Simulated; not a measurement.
**AlRh: biaxial against axial strain**

Aim: for AlRh, map the energy over biaxial and axial strain.

Method: DFT PBE, scalar-relativistic, plane waves, PAW.

2 further runs of the same task are left out: 1 that didn't finish, 1 set aside as unsound or not needed.

## Step 1: The system as given

The structure is cubic, space group Pm-3m (No. 221). The conventional cell has a = 2.977 Å, b = 2.977 Å, c = 2.977 Å, α = 90.00°, β = 90.00°, γ = 90.00°. Around Al (site symmetry m-3m) lie 8 Rh at 2.58 Å. Around Rh (site symmetry m-3m) lie 8 Al at 2.58 Å.

Structure file:

```
CELL_PARAMETERS angstrom
2.97732 0.00000 0.00000
0.00000 2.97732 0.00000
0.00000 0.00000 2.97732
ATOMIC_POSITIONS crystal
Al 0.00000 0.00000 0.00000
Rh 0.50000 0.50000 0.50000
```

It goes back to an entry of the Materials Project, which need not be the stable form.

No relaxation comes first: the listed cell is the starting point.

## Step 2: Zero of energy

Reference values: F = -6942.5369 eV; pressure 4.98 GPa; largest force 0.000 eV/Å; gap on the mesh none (metal). It was computed beforehand with the settings of the runs below.

## Step 3: Next: biaxial against axial strain

The cell is strained by p along both x and y and by q along z, with fractional coordinates fixed.

## Step 4: At p = -0.080, q = -0.080

Contents of input.yaml:

```yaml
crystal:
  lattice:
    - [2.7391366724, 0.0, 0.0]
    - [0.0, 2.7391366724, 0.0]
    - [0.0, 0.0, 2.7391366724]
  atoms:
    - { symbol: Al, position: [0.0, 0.0, 0.0] }
    - { symbol: Rh, position: [0.5, 0.5, 0.5] }
basis:
  ecutwfc: 420
kpoints:
  mp_grid: { grid: [16, 16, 16] }
hamiltonian:
  xc: pbe
scf:
  occupations: { method: gaussian, width: 0.15 }
output:
  forces: true
  stress: true
  eigenvalues: true
  write_density: true
  write_potential: true
  elf: true
  volumetric_format: npy
```

On the command line:

```console
$ dft run input.yaml --threads 1 --pin off --max-ram 1228MiB --backend cpu --events-out ev --progress --plain --runs-dir out
```

What it wrote (excerpt; [...] marks lines left out):

```text
Warning: RAYON_NUM_THREADS=1 ignored (pool sized by the plan → 1); use --threads N
[...]
Pseudopotentials: kind: paw
Pseudopotential: Al, paw, valence charge 3, recommended cutoff 420 eV (normal), Al.paw
Pseudopotential: Rh, paw, valence charge 17, recommended cutoff 420 eV (normal), Rh.paw
Functional definition: PBE
[...]
Crystal: 2 atoms, lattice volume = 20.551 Å³
Basis set: ecut = 420 eV, 389 PW (Γ), exchange–correlation on 40×40×40 points (8 copies of the dense FFT grid, shifted against one another)
Bands: 14, of which v1, the nominal top of the filled ones, is band 10 counted from 1 (9 counted from 0)
Symmetry: 48 space group operations
Space group: Pm-3m (ITA 221), of the structure as read, at distance tolerance 2.7e-5 Å
k-points: 165 of 4096
[...]
SCF iter   1: F=—  HF=-6940.984322 eV  |F-HF|=—  |Δ(HF+E_count)|=         —  Δρ=4.62e-3  dr2=6.98e-4  ethr=1.77e-3  ⟨swp⟩=4.9  Hψ=11359  notcnv=0
[...]
SCF iter   6: F=-6940.983495 eV  HF=-6940.983495 eV  |F-HF|=4.55e-12  |Δ(HF+E_count)|=   4.42e-9  Δρ=1.07e-6  dr2=3.69e-11  ethr=1.10e-11  ⟨swp⟩=5.1  Hψ=12446  notcnv=0
[...]
SCF converged after 6 iterations
Free energy (F): -6940.983495 eV
[...]
E sigma→0 (E₀):  -6940.981178 eV
Entropy (-TS):   -0.004634 eV (-2.317 meV/atom)
Fermi energy:    23.249133 eV
[...]
--- Forces (eV/Å), atoms counted from 1 ---
  atom   1  Al    -0.00000000     0.00000000    -0.00000000
  atom   2  Rh     0.00000000    -0.00000000     0.00000000
[...]
--- Stress (GPa, compression-positive) ---
       99.181231       0.000000       0.000000
       -0.000000      99.181231      -0.000000
        0.000000       0.000000      99.181231
  P = ⅓ Tr σ = 99.1812 GPa (991.812 kbar)
--- Band table (eV; the first three rows and the last of 165) ---
  k-point 0: bands = ["-56.5657", "-24.4076", "-24.4076", "-24.4076", "10.2038", "15.9919", "15.9919", "20.7788", "20.7788", "20.7788", "29.0437", "29.0437", "29.0437", "33.6469"]
[...]
```

It took 2.8 s on 1 thread of an x86-64 CPU, shared host; peak memory 0.38 GiB.

Density in a lattice plane of the grid's cell (edges 2.74 and 2.74 Å, at 0.000 of the third edge), which holds Al.

Values in e/Å³, 12 rows by 12 columns:
```
0.08 0.08 0.13 0.22 0.28 0.30 0.30 0.30 0.28 0.22 0.13 0.08
0.11 0.13 0.19 0.27 0.32 0.32 0.32 0.32 0.32 0.27 0.19 0.13
0.19 0.22 0.27 0.32 0.35 0.35 0.35 0.35 0.35 0.32 0.27 0.22
0.27 0.28 0.32 0.35 0.37 0.38 0.38 0.38 0.37 0.35 0.32 0.28
0.29 0.30 0.32 0.35 0.38 0.39 0.39 0.39 0.38 0.35 0.32 0.30
0.29 0.30 0.32 0.35 0.38 0.39 0.40 0.39 0.38 0.35 0.32 0.30
0.29 0.30 0.32 0.35 0.38 0.39 0.39 0.39 0.38 0.35 0.32 0.30
0.27 0.28 0.32 0.35 0.37 0.38 0.38 0.38 0.37 0.35 0.32 0.28
0.19 0.22 0.27 0.32 0.35 0.35 0.35 0.35 0.35 0.32 0.27 0.22
0.11 0.13 0.19 0.27 0.32 0.32 0.32 0.32 0.32 0.27 0.19 0.13
0.08 0.08 0.13 0.22 0.28 0.30 0.30 0.30 0.28 0.22 0.13 0.08
0.07 0.08 0.11 0.19 0.27 0.29 0.29 0.29 0.27 0.19 0.11 0.08
```
Columns run along the first of these edges and rows up along the second, over one cell in 12 and 12 even steps from the bottom left corner. Atoms in the plane (fractional): Al at (0.00, 0.00).

ELF in the same plane.

Ten even steps from '0' (0.01) to '9' (0.46):
```
100001357899999875310000
000012468999999986421000
000024689999999998642000
001246899999999999864210
234578999999899999987543
566789999988888999998766
888999999888788899999988
899999998877777889999999
999999988777777788999999
999999888777777788899999
999999988777777788999999
899999998877777889999999
888999999888788899999988
566789999988888999998766
234578999999899999987543
001246899999999999864210
000024689999999998642000
000012468999999986421000
100001357899999875310000
110000257899999875200001
```
Columns run along the first of these edges and rows up along the second, over one cell in 24 and 20 even steps from the bottom left corner. Atoms in the plane (fractional): Al at (0.00, 0.00).

Both are smooth fields of the valence electrons: close to the nuclei they are not physical.

The highest ELF values outside the cores: 0.47 beside Al, off the lines to its neighbours, 1.1 Å from Al.

## Step 5: p = -0.080, q = 0.000

input.yaml: that of step 4 with these lines changed.

```diff
@@ -4,3 +4,3 @@
     - [0.0, 2.7391366724, 0.0]
-    - [0.0, 0.0, 2.7391366724]
+    - [0.0, 0.0, 2.97732247]
   atoms:
@@ -20,5 +20 @@
   eigenvalues: true
-  write_density: true
-  write_potential: true
-  elf: true
-  volumetric_format: npy
```

On the command line:

```console
$ dft run input.yaml --threads 1 --pin off --max-ram 1228MiB --backend cpu --events-out ev --progress --plain --runs-dir out
```

What it wrote (excerpt; [...] marks lines left out):

```text
Warning: RAYON_NUM_THREADS=1 ignored (pool sized by the plan → 1); use --threads N
[...]
[... 4 set-up lines as earlier in the session ...]
[...]
Crystal: 2 atoms, lattice volume = 22.338 Å³
Basis set: ecut = 420 eV, 453 PW (Γ), exchange–correlation on 40×40×40 points (8 copies of the dense FFT grid, shifted against one another)
Bands: 14, of which v1, the nominal top of the filled ones, is band 10 counted from 1 (9 counted from 0)
Symmetry: 16 space group operations
Space group: P4/mmm (ITA 123), of the structure as read, at distance tolerance 2.8e-5 Å
k-points: 405 of 4096
[...]
SCF iter   1: F=—  HF=-6941.769455 eV  |F-HF|=—  |Δ(HF+E_count)|=         —  Δρ=3.92e-3  dr2=7.75e-4  ethr=1.77e-3  ⟨swp⟩=4.6  Hψ=27242  notcnv=0
[...]
SCF iter   6: F=-6941.769322 eV  HF=-6941.769322 eV  |F-HF|=2.09e-11  |Δ(HF+E_count)|=  2.26e-10  Δρ=1.68e-6  dr2=1.99e-10  ethr=1.75e-11  ⟨swp⟩=2.1  Hψ=17989  notcnv=0
[...]
SCF converged after 6 iterations
Free energy (F): -6941.769322 eV
[...]
E sigma→0 (E₀):  -6941.766377 eV
Entropy (-TS):   -0.005890 eV (-2.945 meV/atom)
Fermi energy:    20.701529 eV
[...]
--- Forces (eV/Å), atoms counted from 1 ---
  atom   1  Al    -0.00000000     0.00000000     0.00000000
  atom   2  Rh     0.00000000    -0.00000000     0.00000000
[...]
--- Stress (GPa, compression-positive) ---
       63.839548       0.000000       0.000000
        0.000000      63.839548       0.000000
        0.000000       0.000000      48.328610
  P = ⅓ Tr σ = 58.6692 GPa (586.692 kbar)
--- Band table (eV; the first three rows and the last of 405) ---
  k-point 0: bands = ["-58.3843", "-26.3270", "-26.1848", "-26.1848", "8.7473", "14.6019", "14.6452", "18.7204", "18.7204", "19.2977", "24.7384", "27.5572", "27.5572", "30.9282"]
[...]
```

It took 5.5 s on 1 thread of an x86-64 CPU, shared host; peak memory 0.45 GiB.

## Step 6: Changing settings: mp_grid.grid [8, 8, 8], n_extra_bands 4

input.yaml: that of step 5 with these lines changed.

```diff
@@ -11,3 +11,3 @@
 kpoints:
-  mp_grid: { grid: [16, 16, 16] }
+  mp_grid: { grid: [8, 8, 8] }
 hamiltonian:
@@ -16,5 +16,6 @@
   occupations: { method: gaussian, width: 0.15 }
+  n_extra_bands: 4
 output:
   forces: true
+  eigenvalues: true
   stress: true
-  eigenvalues: true
```

On the command line:

```console
$ dft run input.yaml --threads 1 --pin off --max-ram 1228MiB --backend cpu --events-out ev --progress --plain --runs-dir out
```

What it wrote (excerpt; [...] marks lines left out):

```text
Warning: RAYON_NUM_THREADS=1 ignored (pool sized by the plan → 1); use --threads N
scf.n_extra_bands = 4 over 10 filled bands (N_el = 20.0): the run solves 14 bands
[...]
[... 4 set-up lines as earlier in the session ...]
[...]
Crystal: 2 atoms, lattice volume = 22.338 Å³
Basis set: ecut = 420 eV, 453 PW (Γ), exchange–correlation on 40×40×40 points (8 copies of the dense FFT grid, shifted against one another)
Bands: 14, of which v1, the nominal top of the filled ones, is band 10 counted from 1 (9 counted from 0)
[... 2 set-up lines as earlier in the session ...]
k-points: 75 of 512
[...]
SCF iter   1: F=—  HF=-6941.774859 eV  |F-HF|=—  |Δ(HF+E_count)|=         —  Δρ=3.58e-3  dr2=6.31e-4  ethr=1.77e-3  ⟨swp⟩=4.6  Hψ=5039  notcnv=0
[...]
SCF iter   6: F=-6941.774809 eV  HF=-6941.774809 eV  |F-HF|=3.58e-10  |Δ(HF+E_count)|=   8.73e-9  Δρ=3.83e-6  dr2=6.17e-10  ethr=4.36e-11  ⟨swp⟩=1.8  Hψ=3462  notcnv=0
[...]
SCF converged after 6 iterations
Free energy (F): -6941.774809 eV
[...]
E sigma→0 (E₀):  -6941.772416 eV
Entropy (-TS):   -0.004785 eV (-2.393 meV/atom)
Fermi energy:    20.803251 eV
[...]
--- Forces (eV/Å), atoms counted from 1 ---
  atom   1  Al    -0.00000000    -0.00000000     0.00000000
  atom   2  Rh     0.00000000     0.00000000     0.00000000
[...]
--- Stress (GPa, compression-positive) ---
       62.775041       0.000000       0.000000
        0.000000      62.775041       0.000000
        0.000000       0.000000      50.472883
  P = ⅓ Tr σ = 58.6743 GPa (586.743 kbar)
--- Band table (eV; the first three rows and the last of 75) ---
  k-point 0: bands = ["-58.3746", "-26.2998", "-26.1848", "-26.1848", "8.7477", "14.6167", "14.6375", "18.7323", "18.7323", "19.2929", "24.7355", "27.5583", "27.5583", "30.9298"]
[...]
```

It took 1.6 s on 1 thread of an x86-64 CPU, shared host; peak memory 0.34 GiB.

| run | ending | energy change | pressure (GPa) | gap (eV) | force (eV/Å) | cycles | time |
| --- | --- | --- | --- | --- | --- | --- | --- |
| step 5 | converged | 0 | 58.7 | 0.00 | 0.00 | 6 | 5.5 s |
| variant | converged | -2.7 meV/atom | 58.7 | 0.00 | 0.00 | 6 | 1.6 s |

Changing the k-point mesh moves the energy by -2.7 meV/atom. Sampling errors of the energy have no fixed sign. Cost: 1.6 s against 5.5 s.

## Step 7: p = -0.080, q = 0.080

input.yaml: that of step 5 with these lines changed.

```diff
@@ -4,3 +4,3 @@
     - [0.0, 2.7391366724, 0.0]
-    - [0.0, 0.0, 2.97732247]
+    - [0.0, 0.0, 3.2155082676]
   atoms:
```

On the command line:

```console
$ dft run input.yaml --threads 1 --pin off --max-ram 1228MiB --backend cpu --events-out ev --progress --plain --runs-dir out
```

What it wrote (excerpt; [...] marks lines left out):

```text
[...]
SCF converged after 6 iterations
Free energy (F): -6942.127979 eV
[...]
E sigma→0 (E₀):  -6942.125659 eV
Entropy (-TS):   -0.004640 eV (-2.320 meV/atom)
Fermi energy:    18.570035 eV
[...]
--- Forces (eV/Å), atoms counted from 1 ---
  atom   1  Al     0.00000000     0.00000000     0.00000000
  atom   2  Rh    -0.00000000    -0.00000000     0.00000000
[...]
--- Stress (GPa, compression-positive) ---
       38.750010       0.000000       0.000000
        0.000000      38.750010       0.000000
        0.000000       0.000000      17.902912
  P = ⅓ Tr σ = 31.8010 GPa (318.010 kbar)
--- Band table (eV; the first three rows and the last of 405) ---
  k-point 0: bands = ["-59.9281", "-27.9101", "-27.6956", "-27.6956", "7.5113", "13.3670", "13.4641", "17.0906", "17.0906", "17.9972", "21.2657", "26.2913", "26.2913", "28.2739"]
[...]
```

Run time: 5.5 s. Hardware: 1 thread of an x86-64 CPU, shared host; peak memory 0.46 GiB.

## Step 8: p = 0.000, q = -0.080

input.yaml: that of step 7 with these lines changed.

```diff
@@ -2,5 +2,5 @@
   lattice:
-    - [2.7391366724, 0.0, 0.0]
-    - [0.0, 2.7391366724, 0.0]
-    - [0.0, 0.0, 3.2155082676]
+    - [2.97732247, 0.0, 0.0]
+    - [0.0, 2.97732247, 0.0]
+    - [0.0, 0.0, 2.7391366724]
   atoms:
@@ -20 +20,5 @@
   eigenvalues: true
+  write_density: true
+  write_potential: true
+  elf: true
+  volumetric_format: npy
```

On the command line:

```console
$ dft run input.yaml --threads 1 --pin off --max-ram 1228MiB --backend cpu --events-out ev --progress --plain --runs-dir out
```

What it wrote (excerpt; [...] marks lines left out):

```text
[...]
SCF converged after 6 iterations
Free energy (F): -6942.233806 eV
[...]
E sigma→0 (E₀):  -6942.229488 eV
Entropy (-TS):   -0.008637 eV (-4.318 meV/atom)
Fermi energy:    18.860195 eV
[...]
--- Forces (eV/Å), atoms counted from 1 ---
  atom   1  Al    -0.00000000     0.00000000     0.00000000
  atom   2  Rh     0.00000000    -0.00000000     0.00000000
[...]
--- Stress (GPa, compression-positive) ---
       19.520568       0.000000       0.000000
        0.000000      19.520568       0.000000
        0.000000       0.000000      45.631678
  P = ⅓ Tr σ = 28.2243 GPa (282.243 kbar)
--- Band table (eV; the first three rows and the last of 405) ---
  k-point 0: bands = ["-60.1076", "-28.0259", "-28.0259", "-27.8423", "7.4427", "13.3310", "13.3511", "16.6939", "17.3296", "17.3296", "23.3790", "23.3790", "26.2382", "28.4201"]
[...]
```

Run time: 7.7 s. Hardware: 1 thread of an x86-64 CPU, shared host; peak memory 0.45 GiB.

Density in a lattice plane of the grid's cell (edges 2.98 and 2.74 Å, at 0.000 of the third edge), which holds Al.

Values in e/Å³, 12 rows by 12 columns:
```
0.07 0.08 0.12 0.20 0.24 0.23 0.22 0.23 0.24 0.20 0.12 0.08
0.10 0.12 0.17 0.23 0.25 0.24 0.24 0.24 0.25 0.23 0.17 0.12
0.17 0.19 0.23 0.26 0.27 0.26 0.25 0.26 0.27 0.26 0.23 0.19
0.23 0.24 0.26 0.27 0.27 0.28 0.28 0.28 0.27 0.27 0.26 0.24
0.25 0.25 0.26 0.27 0.28 0.29 0.29 0.29 0.28 0.27 0.26 0.25
0.25 0.25 0.26 0.27 0.28 0.30 0.29 0.30 0.28 0.27 0.26 0.25
0.25 0.25 0.26 0.27 0.28 0.29 0.29 0.29 0.28 0.27 0.26 0.25
0.23 0.24 0.26 0.27 0.27 0.28 0.28 0.28 0.27 0.27 0.26 0.24
0.17 0.19 0.23 0.26 0.27 0.26 0.25 0.26 0.27 0.26 0.23 0.19
0.10 0.12 0.17 0.23 0.25 0.24 0.24 0.24 0.25 0.23 0.17 0.12
0.07 0.08 0.12 0.20 0.24 0.23 0.22 0.23 0.24 0.20 0.12 0.08
0.06 0.07 0.11 0.18 0.23 0.23 0.22 0.23 0.23 0.18 0.11 0.07
```
Columns run along the first of these edges and rows up along the second, over one cell in 12 and 12 even steps from the bottom left corner. Atoms in the plane (fractional): Al at (0.00, 0.00).

ELF in the same plane.

Ten even steps from ' ' (0.02) to '@' (0.49):
```
....      ..==**%%%%%%######%%%%%%**==..      ..
        ..--++##%%%%%%######%%%%%%##++--..      
      ..--++##%%@@%%%%######%%%%@@%%##++--..    
....::==**%%@@@@@@%%%%######%%%%@@@@@@%%**==::..
==++**##%%@@@@@@%%%%##########%%%%@@@@@@%%##**++
##%%%%@@@@@@@@@@%%##############%%@@@@@@@@@@%%%%
@@@@@@@@@@@@@@%%%%####******####%%%%@@@@@@@@@@@@
@@@@@@@@@@@@%%%%####**********####%%%%@@@@@@@@@@
@@@@@@@@@@@@%%%%####**********####%%%%@@@@@@@@@@
@@@@@@@@@@@@%%%%####**********####%%%%@@@@@@@@@@
@@@@@@@@@@@@@@%%%%####******####%%%%@@@@@@@@@@@@
##%%%%@@@@@@@@@@%%##############%%@@@@@@@@@@%%%%
==++**##%%@@@@@@%%%%##########%%%%@@@@@@%%##**++
....::==**%%@@@@@@%%%%######%%%%@@@@@@%%**==::..
      ..--++##%%@@%%%%######%%%%@@%%##++--..    
        ..--++##%%%%%%######%%%%%%##++--..      
....      ..==**%%%%%%######%%%%%%**==..      ..
::....    ..--++##%%%%######%%%%##++--..    ....
```
Columns run along the first of these edges and rows up along the second, over one cell in 24 and 18 even steps from the bottom left corner. Atoms in the plane (fractional): Al at (0.00, 0.00).

Both are smooth fields of the valence electrons: close to the nuclei they are not physical.

Maxima of ELF outside the ion cores: 0.49 on the Al–Al line, 1.4 Å from Al; 0.48 on the Al–Rh line, 1.0 Å from Al.

## Step 9: p = 0.000, q = 0.080

input.yaml: that of step 8 with these lines changed.

```diff
@@ -4,3 +4,3 @@
     - [0.0, 2.97732247, 0.0]
-    - [0.0, 0.0, 2.7391366724]
+    - [0.0, 0.0, 3.2155082676]
   atoms:
@@ -20,5 +20 @@
   eigenvalues: true
-  write_density: true
-  write_potential: true
-  elf: true
-  volumetric_format: npy
```

On the command line:

```console
$ dft run input.yaml --threads 1 --pin off --max-ram 1228MiB --backend cpu --events-out ev --progress --plain --runs-dir out
```

What it wrote (excerpt; [...] marks lines left out):

```text
Warning: RAYON_NUM_THREADS=1 ignored (pool sized by the plan → 1); use --threads N
[...]
[... 4 set-up lines as earlier in the session ...]
[...]
Crystal: 2 atoms, lattice volume = 28.504 Å³
Basis set: ecut = 420 eV, 551 PW (Γ), exchange–correlation on 40×40×48 points (8 copies of the dense FFT grid, shifted against one another)
Bands: 14, of which v1, the nominal top of the filled ones, is band 10 counted from 1 (9 counted from 0)
[... 1 set-up line as earlier in the session ...]
Space group: P4/mmm (ITA 123), of the structure as read, at distance tolerance 3.1e-5 Å
k-points: 405 of 4096
[...]
SCF iter   1: F=—  HF=-6942.472604 eV  |F-HF|=—  |Δ(HF+E_count)|=         —  Δρ=1.96e-3  dr2=3.67e-4  ethr=1.77e-3  ⟨swp⟩=4.5  Hψ=26687  notcnv=0
[...]
SCF iter   6: F=-6942.473266 eV  HF=-6942.473266 eV  |F-HF|=4.08e-10  |Δ(HF+E_count)|=  4.46e-11  Δρ=1.35e-6  dr2=4.73e-10  ethr=6.68e-12  ⟨swp⟩=1.2  Hψ=17360  notcnv=0
[...]
SCF converged after 6 iterations
Free energy (F): -6942.473266 eV
[...]
E sigma→0 (E₀):  -6942.469431 eV
Entropy (-TS):   -0.007671 eV (-3.835 meV/atom)
Fermi energy:    15.324297 eV
[...]
--- Forces (eV/Å), atoms counted from 1 ---
  atom   1  Al    -0.00000000     0.00000000     0.00000000
  atom   2  Rh     0.00000000     0.00000000     0.00000000
[...]
--- Stress (GPa, compression-positive) ---
       -6.589852       0.000000       0.000000
        0.000000      -6.589852       0.000000
        0.000000       0.000000     -12.376005
  P = ⅓ Tr σ = -8.5186 GPa (-85.186 kbar)
--- Band table (eV; the first three rows and the last of 405) ---
  k-point 0: bands = ["-63.0666", "-30.9733", "-30.9165", "-30.9165", "5.2740", "11.1051", "11.1146", "13.9140", "13.9140", "14.2812", "18.9122", "21.1337", "21.1337", "24.4775"]
[...]
```

Run time: 7 s. Hardware: 1 thread of an x86-64 CPU, shared host; peak memory 0.47 GiB.

## Step 10: Point p = 0.080, q = -0.080

input.yaml: that of step 9 with these lines changed.

```diff
@@ -2,5 +2,5 @@
   lattice:
-    - [2.97732247, 0.0, 0.0]
-    - [0.0, 2.97732247, 0.0]
-    - [0.0, 0.0, 3.2155082676]
+    - [3.2155082676, 0.0, 0.0]
+    - [0.0, 3.2155082676, 0.0]
+    - [0.0, 0.0, 2.7391366724]
   atoms:
```

On the command line:

```console
$ dft run input.yaml --threads 1 --pin off --max-ram 1228MiB --backend cpu --events-out ev --progress --plain --runs-dir out
```

What it wrote (excerpt; [...] marks lines left out):

```text
[...]
SCF converged after 6 iterations
Free energy (F): -6942.211110 eV
[...]
E sigma→0 (E₀):  -6942.204533 eV
Entropy (-TS):   -0.013154 eV (-6.577 meV/atom)
Fermi energy:    15.372166 eV
[...]
--- Forces (eV/Å), atoms counted from 1 ---
  atom   1  Al    -0.00000000     0.00000000     0.00000000
  atom   2  Rh     0.00000000     0.00000000     0.00000000
[...]
--- Stress (GPa, compression-positive) ---
      -15.942226       0.000000       0.000000
        0.000000     -15.942226       0.000000
        0.000000       0.000000      18.893386
  P = ⅓ Tr σ = -4.3304 GPa (-43.304 kbar)
--- Band table (eV; the first three rows and the last of 405) ---
  k-point 0: bands = ["-62.8997", "-30.8365", "-30.8365", "-30.5857", "5.3270", "11.1104", "11.1995", "13.5912", "14.6279", "14.6279", "18.9499", "18.9499", "23.7154", "24.0813"]
[...]
```

Wall time 6.8 s (1 thread of an x86-64 CPU, shared host); peak memory 0.47 GiB.

## Step 11: Point p = 0.080, q = 0.000

input.yaml: that of step 10 with these lines changed.

```diff
@@ -4,3 +4,3 @@
     - [0.0, 3.2155082676, 0.0]
-    - [0.0, 0.0, 2.7391366724]
+    - [0.0, 0.0, 2.97732247]
   atoms:
```

On the command line:

```console
$ dft run input.yaml --threads 1 --pin off --max-ram 1228MiB --backend cpu --events-out ev --progress --plain --runs-dir out
```

What it wrote (excerpt; [...] marks lines left out):

```text
[...]
SCF converged after 6 iterations
Free energy (F): -6942.248325 eV
[...]
E sigma→0 (E₀):  -6942.242216 eV
Entropy (-TS):   -0.012218 eV (-6.109 meV/atom)
Fermi energy:    13.952223 eV
[...]
--- Forces (eV/Å), atoms counted from 1 ---
  atom   1  Al     0.00000000     0.00000000     0.00000000
  atom   2  Rh     0.00000000    -0.00000000    -0.00000000
[...]
--- Stress (GPa, compression-positive) ---
      -21.771612      -0.000000      -0.000000
       -0.000000     -21.771612      -0.000000
       -0.000000      -0.000000     -10.707086
  P = ⅓ Tr σ = -18.0834 GPa (-180.834 kbar)
--- Band table (eV; the first three rows and the last of 405) ---
  k-point 0: bands = ["-64.3359", "-32.2402", "-32.2402", "-32.1416", "4.3680", "10.1284", "10.1343", "12.4441", "12.8554", "12.8554", "17.9596", "17.9596", "20.1930", "22.6088"]
[...]
```

Wall time 7.2 s (1 thread of an x86-64 CPU, shared host); peak memory 0.49 GiB.

## Step 12: All points together

Energy above the undisturbed cell in meV/atom; points alike by symmetry are filled in, and a dash was not computed:

```
 p \ q  -0.080  -0.040  0.000  0.040  0.080
-0.080   776.7       –  383.8      –  204.5
-0.040       –       –      –      –      –
 0.000   151.6       –    0.0      –   31.8
 0.040       –       –      –      –      –
 0.080   162.9       –  144.3      –      –
```

Pressure in GPa:

```
 p \ q  -0.080  -0.040  0.000  0.040  0.080
-0.080    99.2       –   58.7      –   31.8
-0.040       –       –      –      –      –
 0.000    28.2       –    5.0      –   -8.5
 0.040       –       –      –      –      –
 0.080    -4.3       –  -18.1      –      –
```

## Step 13: Results

```
                                                                 quantity                                        value
                                                            highest point  776.7 meV/atom at (p, q) = (-0.080, -0.080)
                                        lowest point away from the origin              31.8 meV/atom at (0.000, 0.080)
step 6, run with mp_grid.grid [8, 8, 8], n_extra_bands 4 (against step 5)                                -2.7 meV/atom
```

In words: The undisturbed cell is the lowest computed point.
